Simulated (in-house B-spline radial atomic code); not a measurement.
**Ds⁹⁺: binding energies from hole states**

How tightly is each shell of Ds⁹⁺ bound, and how much do the other electrons relax when one leaves?

The numbers are computed with in-house B-spline radial atomic code version 1 (Dirac-Hartree-Fock, average of configuration, Fermi nucleus, basis-set limit), except any that are marked as measured or tabulated.

### Step 1. Starting point

* element: darmstadtium (Z = 110)
* charge: +9
* electrons: 101
* configuration: [Rn] 5f14 6d1
* Hamiltonian: Dirac-Coulomb
* nucleus: Fermi, rms radius 6.052 fm

The outer shells:

[Rn] 5f14 6d1
```
[Rn] core
5f [↑↓][↑↓][↑↓][↑↓][↑↓][↑↓][↑↓]
6d [↑ ][  ][  ][  ][  ]
```

The boxes draw the filling by Hund's rule, which heavy ions in jj coupling don't follow; these runs average over all states of the configuration.

Settings, as recorded:

```ini
Z = 110
electrons = 101.0
configuration = [Rn] 5f14 6d1
hamiltonian = dirac
method = hf
spin_polarised = False
nucleus = fermi
rms_radius = 6.0522139476378785
mass_number = 282
atomic_mass = 282.166174
speed_of_light = 137.035999084
```

From the earlier run of the reference: total energy -45017.906061 hartree. Levels, eight at most:

| orbital | occupation | energy (eV) | <r> (bohr) |
| --- | --- | --- | --- |
| 5d5/2 | 6 | -391.57 | 0.6263 |
| 6s1/2 | 2 | -261.90 | 0.9683 |
| 6p1/2 | 2 | -219.96 | 1.024 |
| 5f5/2 | 6 | -201.07 | 0.7303 |
| 5f7/2 | 8 | -195.45 | 0.7467 |
| 6p3/2 | 4 | -176.42 | 1.209 |
| 6d3/2 | 0.4 | -128.08 | 1.423 |
| 6d5/2 | 0.6 | -124.08 | 1.478 |

### Step 2. The 5f5/2 hole

In configurations, a minus sign after the shell means j = l − 1/2 and a plus sign j = l + 1/2; the count of electrons follows.

Settings: those of step 1 with these lines changed.

```diff
@@ -1,4 +1,4 @@
 Z = 110
-electrons = 101.0
-configuration = [Rn] 5f14 6d1
+electrons = 100.0
+configuration = 1s2 2s2 2p6 3s2 3p6 3d10 4s2 4p6 4d10 4f14 5s2 5p6 5d10 5f-5 5f+8 6s2 6p6 6d1
 hamiltonian = dirac
```

Main fields of the result record, rounded:

```text
{
  "status": "converged",
  "scf [iteration, energy, orbital gradient]": [
    [1, -44954.7481186, 3.72],
    [2, -44996.7264228, 0.995],
    [3, -45009.7024353, 0.279],
    [4, -45010.5569176, 0.0957],
    [5, -45010.6348975, 0.0292],
    [6, -45010.6441385, 0.00971],
    [7, -45010.645663, 0.00041],
    [8, -45010.6456658, 0.00012],
    [9, -45010.6456659, 2.21e-06],
    [10, -45010.6456659, 2.89e-07]
  ],
  "energy [hartree]": {"total": -45010.6456659, "kinetic": 62898.4753084, "nuclear": -122846.374937, "coulomb": 15582.6238895, "exact_exchange": -645.369926571},
  "breit [hartree]": {"gaunt": 82.55599, "retardation": -8.403973, "frequency_dependence": -2.354401},
  "qed [hartree]": {"self_energy": 78.63848, "uehling": -27.07875, "wichmann_kroll": 1.693686},
  "recoil [hartree]": 0.04330955,
  "total_with_corrections [hartree]": -44885.5513239,
  "orbitals [hartree, bohr; first row names the columns]": [
    ["name", "occ", "eps", "<r>"],
    ["1s1/2", 2.0, -6739.5387, 0.010168],
    ["2s1/2", 2.0, -1370.0722, 0.041708],
    ["2p1/2", 2.0, -1331.2425, 0.032587],
    ["2p3/2", 4.0, -971.4425, 0.045581],
    ["3s1/2", 2.0, -373.20129, 0.11023],
    ["3p1/2", 2.0, -354.79272, 0.10218],
    ["3p3/2", 4.0, -267.56223, 0.12526],
    ["3d3/2", 4.0, -239.27803, 0.10701],
    ["3d5/2", 6.0, -224.12607, 0.11336],
    ["4s1/2", 2.0, -111.48925, 0.23677],
    ["4p1/2", 2.0, -102.57566, 0.2326],
    ["4p3/2", 4.0, -77.678478, 0.27408],
    ["4d3/2", 4.0, -63.851994, 0.26594],
    ["4d5/2", 6.0, -59.734779, 0.27728],
    ["4f5/2", 6.0, -41.594447, 0.25722],
    ["4f7/2", 8.0, -40.427887, 0.26219],
    ["5s1/2", 2.0, -33.276945, 0.47298],
    ["5p1/2", 2.0, -29.261132, 0.482],
    ["5p3/2", 4.0, -22.320939, 0.56289],
    ["5d3/2", 4.0, -16.352523, 0.5984],
    ["5d5/2", 6.0, -15.40021, 0.62328],
    ["5f5/2", 5.0, -8.3412813, 0.71986],
    ["5f7/2", 8.0, -8.1499048, 0.73521],
    ["6s1/2", 2.0, -10.487341, 0.95716],
    ["6p1/2", 2.0, -8.9079173, 1.0093],
    ["6p3/2", 4.0, -7.2477763, 1.1846],
    ["6d3/2", 0.4, -5.3949481, 1.3768],
    ["6d5/2", 0.6, -5.2377029, 1.4271]
  ],
  "sum_r [bohr^k]": {"-1": 1117.525, "1": 40.64286, "2": 30.25251},
  "energy_minus_base [hartree]": 7.26039489,
  "energy_minus_base_with_corrections [hartree]": 7.26746607
}
```

Wall time 1.7 s (1 thread, shared host).

energy_minus_base is the energy less that of the reference run.

### Step 3. The 5f7/2 hole

Settings, as recorded:

```ini
Z = 110
electrons = 100.0
configuration = 1s2 2s2 2p6 3s2 3p6 3d10 4s2 4p6 4d10 4f14 5s2 5p6 5d10 5f-6 5f+7 6s2 6p6 6d1
hamiltonian = dirac
method = hf
spin_polarised = False
nucleus = fermi
rms_radius = 6.0522139476378785
mass_number = 282
atomic_mass = 282.166174
speed_of_light = 137.035999084
```

Results of the run:

```text
{
  "status": "converged",
  "scf [iteration, energy, orbital gradient]": [
    [1, -44955.1796632, 3.72],
    [2, -44996.9940805, 0.994],
    [3, -45009.9077731, 0.278],
    [4, -45010.7565911, 0.0953],
    [5, -45010.8341993, 0.0289],
    [6, -45010.8433617, 0.00958],
    [7, -45010.8448694, 0.000412],
    [8, -45010.8448721, 0.000116],
    [9, -45010.8448722, 2.25e-06],
    [10, -45010.8448722, 1.41e-07]
  ],
  "energy [hartree]": {"total": -45010.8448722, "kinetic": 62899.0054471, "nuclear": -122848.311767, "coulomb": 15583.8599522, "exact_exchange": -645.398504145},
  "breit [hartree]": {"gaunt": 82.56042, "retardation": -8.403934, "frequency_dependence": -2.354265},
  "qed [hartree]": {"self_energy": 78.63763, "uehling": -27.0787, "wichmann_kroll": 1.693683},
  "recoil [hartree]": 0.04330892,
  "total_with_corrections [hartree]": -44885.7467295,
  "orbitals [hartree, bohr; first row names the columns]": [
    ["name", "occ", "eps", "<r>"],
    ["1s1/2", 2.0, -6739.5206, 0.010168],
    ["2s1/2", 2.0, -1370.0531, 0.041708],
    ["2p1/2", 2.0, -1331.2239, 0.032587],
    ["2p3/2", 4.0, -971.42297, 0.045581],
    ["3s1/2", 2.0, -373.18364, 0.11023],
    ["3p1/2", 2.0, -354.7837, 0.10218],
    ["3p3/2", 4.0, -267.53951, 0.12526],
    ["3d3/2", 4.0, -239.27834, 0.10701],
    ["3d5/2", 6.0, -224.09568, 0.11336],
    ["4s1/2", 2.0, -111.47472, 0.23678],
    ["4p1/2", 2.0, -102.56557, 0.23259],
    ["4p3/2", 4.0, -77.662953, 0.27408],
    ["4d3/2", 4.0, -63.843447, 0.26597],
    ["4d5/2", 6.0, -59.716977, 0.27727],
    ["4f5/2", 6.0, -41.60248, 0.25692],
    ["4f7/2", 8.0, -40.397595, 0.26248],
    ["5s1/2", 2.0, -33.266151, 0.47301],
    ["5p1/2", 2.0, -29.28329, 0.48224],
    ["5p3/2", 4.0, -22.29254, 0.56288],
    ["5d3/2", 4.0, -16.423459, 0.59871],
    ["5d5/2", 6.0, -15.33992, 0.62331],
    ["5f5/2", 6.0, -8.3555574, 0.7201],
    ["5f7/2", 7.0, -8.1288745, 0.73556],
    ["6s1/2", 2.0, -10.483789, 0.95735],
    ["6p1/2", 2.0, -8.9205884, 1.0087],
    ["6p3/2", 4.0, -7.2415147, 1.1854],
    ["6d3/2", 0.4, -5.4018217, 1.3753],
    ["6d5/2", 0.6, -5.2317837, 1.4286]
  ],
  "sum_r [bohr^k]": {"-1": 1117.543, "1": 40.63625, "2": 30.24364},
  "energy_minus_base [hartree]": 7.06118861,
  "energy_minus_base_with_corrections [hartree]": 7.07206046
}
```

Wall time 1.7 s (1 thread, shared host).

### Step 4. The 6s hole

Settings, as recorded:

```ini
Z = 110
electrons = 100.0
configuration = 1s2 2s2 2p6 3s2 3p6 3d10 4s2 4p6 4d10 4f14 5s2 5p6 5d10 5f14 6s1 6p6 6d1
hamiltonian = dirac
method = hf
spin_polarised = False
nucleus = fermi
rms_radius = 6.0522139476378785
mass_number = 282
atomic_mass = 282.166174
speed_of_light = 137.035999084
```

Results of the run:

```text
{
  "status": "converged",
  "scf [iteration, energy, orbital gradient]": [
    [1, -44951.5129882, 3.71],
    [2, -44993.3835242, 1.02],
    [3, -45007.362152, 0.279],
    [4, -45008.241331, 0.091],
    [5, -45008.3207052, 0.0284],
    [6, -45008.3298516, 0.0108],
    [7, -45008.3314108, 0.000413],
    [8, -45008.3314137, 0.000114],
    [9, -45008.3314139, 2.08e-06],
    [10, -45008.3314139, 1.61e-07]
  ],
  "energy [hartree]": {"total": -45008.3314139, "kinetic": 62887.6908898, "nuclear": -122848.144841, "coulomb": 15597.6702911, "exact_exchange": -645.547753627},
  "breit [hartree]": {"gaunt": 82.53338, "retardation": -8.400793, "frequency_dependence": -2.354457},
  "qed [hartree]": {"self_energy": 78.60925, "uehling": -27.06823, "wichmann_kroll": 1.693087},
  "recoil [hartree]": 0.0433073,
  "total_with_corrections [hartree]": -44883.2758723,
  "orbitals [hartree, bohr; first row names the columns]": [
    ["name", "occ", "eps", "<r>"],
    ["1s1/2", 2.0, -6739.4371, 0.010168],
    ["2s1/2", 2.0, -1369.9114, 0.041707],
    ["2p1/2", 2.0, -1331.1, 0.032587],
    ["2p3/2", 4.0, -971.28207, 0.04558],
    ["3s1/2", 2.0, -372.99967, 0.11023],
    ["3p1/2", 2.0, -354.6061, 0.10218],
    ["3p3/2", 4.0, -267.36443, 0.12526],
    ["3d3/2", 4.0, -239.09857, 0.10701],
    ["3d5/2", 6.0, -223.92722, 0.11336],
    ["4s1/2", 2.0, -111.29337, 0.23682],
    ["4p1/2", 2.0, -102.39182, 0.23261],
    ["4p3/2", 4.0, -77.49482, 0.2741],
    ["4d3/2", 4.0, -63.675235, 0.26599],
    ["4d5/2", 6.0, -59.553361, 0.27731],
    ["4f5/2", 6.0, -41.429318, 0.25698],
    ["4f7/2", 8.0, -40.241135, 0.26226],
    ["5s1/2", 2.0, -33.100147, 0.474],
    ["5p1/2", 2.0, -29.128269, 0.4826],
    ["5p3/2", 4.0, -22.174668, 0.56323],
    ["5d3/2", 4.0, -16.291563, 0.59962],
    ["5d5/2", 6.0, -15.267633, 0.62445],
    ["5f5/2", 6.0, -8.2493486, 0.72397],
    ["5f7/2", 8.0, -8.0398599, 0.73968],
    ["6s1/2", 1.0, -10.457795, 0.95966],
    ["6p1/2", 2.0, -8.78979, 1.0147],
    ["6p3/2", 4.0, -7.1568817, 1.1942],
    ["6d3/2", 0.4, -5.3697596, 1.3836],
    ["6d5/2", 0.6, -5.2091605, 1.4355]
  ],
  "sum_r [bohr^k]": {"-1": 1117.541, "1": 40.54158, "2": 30.11001},
  "energy_minus_base [hartree]": 9.57464693,
  "energy_minus_base_with_corrections [hartree]": 9.5429177
}
```

It took 1.7 s on 1 thread, shared host.

### Step 5. The 6p1/2 hole

Settings, as recorded:

```ini
Z = 110
electrons = 100.0
configuration = 1s2 2s2 2p6 3s2 3p6 3d10 4s2 4p6 4d10 4f14 5s2 5p6 5d10 5f14 6s2 6p-1 6p+4 6d1
hamiltonian = dirac
method = hf
spin_polarised = False
nucleus = fermi
rms_radius = 6.0522139476378785
mass_number = 282
atomic_mass = 282.166174
speed_of_light = 137.035999084
```

Results of the run:

```text
{
  "status": "converged",
  "scf [iteration, energy, orbital gradient]": [
    [1, -44953.3955842, 3.72],
    [2, -44995.0559337, 1.02],
    [3, -45008.9088939, 0.285],
    [4, -45009.7795387, 0.0965],
    [5, -45009.8577751, 0.0282],
    [6, -45009.8668606, 0.0107],
    [7, -45009.8684102, 0.00042],
    [8, -45009.8684133, 0.000113],
    [9, -45009.8684135, 2.17e-06],
    [10, -45009.8684135, 1.69e-07]
  ],
  "energy [hartree]": {"total": -45009.8684135, "kinetic": 62890.2008069, "nuclear": -122855.272043, "coulomb": 15601.0420693, "exact_exchange": -645.839247002},
  "breit [hartree]": {"gaunt": 82.52518, "retardation": -8.400667, "frequency_dependence": -2.355197},
  "qed [hartree]": {"self_energy": 78.62952, "uehling": -27.07549, "wichmann_kroll": 1.693447},
  "recoil [hartree]": 0.04332464,
  "total_with_corrections [hartree]": -44884.8083018,
  "orbitals [hartree, bohr; first row names the columns]": [
    ["name", "occ", "eps", "<r>"],
    ["1s1/2", 2.0, -6739.4188, 0.010168],
    ["2s1/2", 2.0, -1369.8852, 0.041707],
    ["2p1/2", 2.0, -1331.0599, 0.032587],
    ["2p3/2", 4.0, -971.24991, 0.04558],
    ["3s1/2", 2.0, -372.97108, 0.11023],
    ["3p1/2", 2.0, -354.56322, 0.10218],
    ["3p3/2", 4.0, -267.32973, 0.12525],
    ["3d3/2", 4.0, -239.06129, 0.10701],
    ["3d5/2", 6.0, -223.89129, 0.11336],
    ["4s1/2", 2.0, -111.26593, 0.23679],
    ["4p1/2", 2.0, -102.34546, 0.23264],
    ["4p3/2", 4.0, -77.460356, 0.2741],
    ["4d3/2", 4.0, -63.635507, 0.26598],
    ["4d5/2", 6.0, -59.517213, 0.27731],
    ["4f5/2", 6.0, -41.390794, 0.25698],
    ["4f7/2", 8.0, -40.203992, 0.26226],
    ["5s1/2", 2.0, -33.082747, 0.47346],
    ["5p1/2", 2.0, -29.074648, 0.48334],
    ["5p3/2", 4.0, -22.149526, 0.56371],
    ["5d3/2", 4.0, -16.249469, 0.59925],
    ["5d5/2", 6.0, -15.241481, 0.62503],
    ["5f5/2", 6.0, -8.2104637, 0.724],
    ["5f7/2", 8.0, -8.0160017, 0.74089],
    ["6s1/2", 2.0, -10.330622, 0.9614],
    ["6p1/2", 1.0, -8.8757995, 1.0126],
    ["6p3/2", 4.0, -7.1823661, 1.1919],
    ["6d3/2", 0.4, -5.3259525, 1.3917],
    ["6d5/2", 0.6, -5.2067547, 1.4358]
  ],
  "sum_r [bohr^k]": {"-1": 1117.606, "1": 40.49637, "2": 30.00212},
  "energy_minus_base [hartree]": 8.03764733,
  "energy_minus_base_with_corrections [hartree]": 8.01048822
}
```

Run time: 1.8 s. Hardware: 1 thread, shared host.

Radial density 4πr²n(r) and radial functions P(r) = rR(r):

```
r (bohr)      4πr²n    6p3/2    6d5/2
 0.00129      84.19   0.0048   0.0000
 0.00199      122.4   0.0102   0.0001
 0.00308      163.5   0.0214   0.0004
 0.00475      192.1   0.0429   0.0013
 0.00735      191.8   0.0818   0.0043
  0.0114      169.0   0.1429   0.0131
  0.0175      172.9   0.2116   0.0363
  0.0271      216.1   0.2344   0.0910
  0.0419      204.3   0.1052   0.1862
  0.0647      190.6  -0.1887   0.2686
   0.100      221.3  -0.3008   0.1651
   0.155      154.4   0.1625  -0.2071
   0.239      169.8   0.3988  -0.3280
   0.369      75.93  -0.3981   0.2612
   0.570      68.54  -0.3969   0.4798
   0.881      32.00   0.8484  -0.4293
    1.36      8.640   0.9822  -1.0072
    2.10     0.6020   0.2679  -0.5111
    3.25   0.004127   0.0138  -0.0609
    5.03  7.077e-07   0.0001  -0.0009
```

On the record's full grid the radial density has clear maxima near r = 0.0059, 0.034, 0.10, 0.24 bohr.

X-ray form factor of the spherical density:

| sinθ/λ (1/Å) | f (electrons) |
| --- | --- |
| 0 | 100.000 |
| 0.1 | 97.850 |
| 0.2 | 92.060 |
| 0.3 | 84.193 |
| 0.4 | 75.852 |
| 0.6 | 61.375 |
| 0.8 | 50.988 |
| 1 | 43.644 |
| 1.4 | 33.952 |
| 1.8 | 27.140 |
| 2.5 | 18.610 |
| 4 | 11.725 |
| 6 | 7.161 |

### Step 6. The 6p3/2 hole

Settings, as recorded:

```ini
Z = 110
electrons = 100.0
configuration = 1s2 2s2 2p6 3s2 3p6 3d10 4s2 4p6 4d10 4f14 5s2 5p6 5d10 5f14 6s2 6p-2 6p+3 6d1
hamiltonian = dirac
method = hf
spin_polarised = False
nucleus = fermi
rms_radius = 6.0522139476378785
mass_number = 282
atomic_mass = 282.166174
speed_of_light = 137.035999084
```

Results of the run:

```text
{
  "status": "converged",
  "scf [iteration, energy, orbital gradient]": [
    [1, -44955.4611813, 3.71],
    [2, -44996.5421491, 1.08],
    [3, -45010.504537, 0.281],
    [4, -45011.3630273, 0.0944],
    [5, -45011.4384194, 0.0291],
    [6, -45011.44727, 0.0103],
    [7, -45011.4487822, 0.00034],
    [8, -45011.4487843, 0.000119],
    [9, -45011.4487844, 2.1e-06],
    [10, -45011.4487844, 2.01e-07]
  ],
  "energy [hartree]": {"total": -45011.4487844, "kinetic": 62897.7169806, "nuclear": -122872.684802, "coulomb": 15609.6504605, "exact_exchange": -646.131423424},
  "breit [hartree]": {"gaunt": 82.54114, "retardation": -8.40081, "frequency_dependence": -2.351896},
  "qed [hartree]": {"self_energy": 78.63267, "uehling": -27.07829, "wichmann_kroll": 1.693651},
  "recoil [hartree]": 0.0433002,
  "total_with_corrections [hartree]": -44886.3690154,
  "orbitals [hartree, bohr; first row names the columns]": [
    ["name", "occ", "eps", "<r>"],
    ["1s1/2", 2.0, -6739.289, 0.010168],
    ["2s1/2", 2.0, -1369.7855, 0.041707],
    ["2p1/2", 2.0, -1330.9671, 0.032587],
    ["2p3/2", 4.0, -971.14974, 0.04558],
    ["3s1/2", 2.0, -372.87901, 0.11023],
    ["3p1/2", 2.0, -354.48014, 0.10218],
    ["3p3/2", 4.0, -267.23599, 0.12526],
    ["3d3/2", 4.0, -238.97177, 0.10701],
    ["3d5/2", 6.0, -223.79982, 0.11336],
    ["4s1/2", 2.0, -111.17459, 0.2368],
    ["4p1/2", 2.0, -102.26706, 0.23261],
    ["4p3/2", 4.0, -77.366788, 0.27413],
    ["4d3/2", 4.0, -63.549503, 0.266],
    ["4d5/2", 6.0, -59.426475, 0.27732],
    ["4f5/2", 6.0, -41.30283, 0.25699],
    ["4f7/2", 8.0, -40.114101, 0.26227],
    ["5s1/2", 2.0, -32.991569, 0.47355],
    ["5p1/2", 2.0, -29.008559, 0.48275],
    ["5p3/2", 4.0, -22.054733, 0.56479],
    ["5d3/2", 4.0, -16.178962, 0.6005],
    ["5d5/2", 6.0, -15.15482, 0.62531],
    ["5f5/2", 6.0, -8.1469481, 0.7267],
    ["5f7/2", 8.0, -7.9351295, 0.74215],
    ["6s1/2", 2.0, -10.297223, 0.96104],
    ["6p1/2", 2.0, -8.7806621, 1.0154],
    ["6p3/2", 3.0, -7.1531828, 1.1938],
    ["6d3/2", 0.4, -5.3307889, 1.3904],
    ["6d5/2", 0.6, -5.1465797, 1.4467]
  ],
  "sum_r [bohr^k]": {"-1": 1117.764, "1": 40.36978, "2": 29.6786},
  "energy_minus_base [hartree]": 6.45727641,
  "energy_minus_base_with_corrections [hartree]": 6.4497746
}
```

Run time: 1.7 s. Hardware: 1 thread, shared host.

### Step 7. The 6d hole

Settings, as recorded:

```ini
Z = 110
electrons = 100.0
configuration = 1s2 2s2 2p6 3s2 3p6 3d10 4s2 4p6 4d10 4f14 5s2 5p6 5d10 5f14 6s2 6p6
hamiltonian = dirac
method = hf
spin_polarised = False
nucleus = fermi
rms_radius = 6.0522139476378785
mass_number = 282
atomic_mass = 282.166174
speed_of_light = 137.035999084
```

Results of the run:

```text
{
  "status": "converged",
  "scf [iteration, energy, orbital gradient]": [
    [1, -44957.6900119, 3.72],
    [2, -44999.0639542, 0.989],
    [3, -45012.3618838, 0.285],
    [4, -45013.212465, 0.098],
    [5, -45013.2892528, 0.0283],
    [6, -45013.2983558, 0.00915],
    [7, -45013.2999175, 0.000442],
    [8, -45013.2999208, 0.000125],
    [9, -45013.299921, 2.38e-06],
    [10, -45013.299921, 2.48e-07]
  ],
  "energy [hartree]": {"total": -45013.299921, "kinetic": 62899.8856504, "nuclear": -122885.32941, "coulomb": 15619.1860386, "exact_exchange": -647.042199889},
  "breit [hartree]": {"gaunt": 82.54873, "retardation": -8.402362, "frequency_dependence": -2.353867},
  "qed [hartree]": {"self_energy": 78.635, "uehling": -27.07806, "wichmann_kroll": 1.693642},
  "recoil [hartree]": 0.04330478,
  "total_with_corrections [hartree]": -44888.2135315,
  "orbitals [hartree, bohr; first row names the columns]": [
    ["name", "occ", "eps", "<r>"],
    ["1s1/2", 2.0, -6739.1771, 0.010168],
    ["2s1/2", 2.0, -1369.6893, 0.041707],
    ["2p1/2", 2.0, -1330.8655, 0.032587],
    ["2p3/2", 4.0, -971.05602, 0.04558],
    ["3s1/2", 2.0, -372.78985, 0.11023],
    ["3p1/2", 2.0, -354.38887, 0.10218],
    ["3p3/2", 4.0, -267.14804, 0.12526],
    ["3d3/2", 4.0, -238.88046, 0.10701],
    ["3d5/2", 6.0, -223.70929, 0.11336],
    ["4s1/2", 2.0, -111.08667, 0.23679],
    ["4p1/2", 2.0, -102.17568, 0.23261],
    ["4p3/2", 4.0, -77.280493, 0.27411],
    ["4d3/2", 4.0, -63.457153, 0.266],
    ["4d5/2", 6.0, -59.335606, 0.27733],
    ["4f5/2", 6.0, -41.211581, 0.25699],
    ["4f7/2", 8.0, -40.023326, 0.26227],
    ["5s1/2", 2.0, -32.907743, 0.47349],
    ["5p1/2", 2.0, -28.916731, 0.48278],
    ["5p3/2", 4.0, -21.973493, 0.56419],
    ["5d3/2", 4.0, -16.087001, 0.60082],
    ["5d5/2", 6.0, -15.067147, 0.62593],
    ["5f5/2", 6.0, -8.060993, 0.72764],
    ["5f7/2", 8.0, -7.8540256, 0.74381],
    ["6s1/2", 2.0, -10.273042, 0.96389],
    ["6p1/2", 2.0, -8.7143064, 1.017],
    ["6p3/2", 4.0, -7.0823848, 1.1972]
  ],
  "sum_r [bohr^k]": {"-1": 1117.879, "1": 40.18362, "2": 29.09846},
  "energy_minus_base [hartree]": 4.60613986,
  "energy_minus_base_with_corrections [hartree]": 4.60525849
}
```

It took 1.4 s on 1 thread, shared host.

### Step 8. What the holes cost

| hole | ΔSCF (eV) | with Breit, QED, recoil (eV) | −ε of the parent (eV) | −ε less ΔSCF (eV) |
| --- | --- | --- | --- | --- |
| 5f5/2 | 197.57 | 197.76 | 201.07 | 3.50 |
| 5f7/2 | 192.14 | 192.44 | 195.45 | 3.31 |
| 6s | 260.54 | 259.68 | 261.90 | 1.36 |
| 6p1/2 | 218.72 | 217.98 | 219.96 | 1.25 |
| 6p3/2 | 175.71 | 175.51 | 176.42 | 0.71 |
| 6d | 125.34 | 125.32 | - | - |

**Reading.** Relaxation of the remaining electrons brings each binding energy under −ε, by 1.4 eV for 6s and 0.71 eV for 6p3/2. A dash stands where an open shell is averaged over j, so that no single parent level belongs to the hole. Values are for the free ion, measured from the vacuum level.
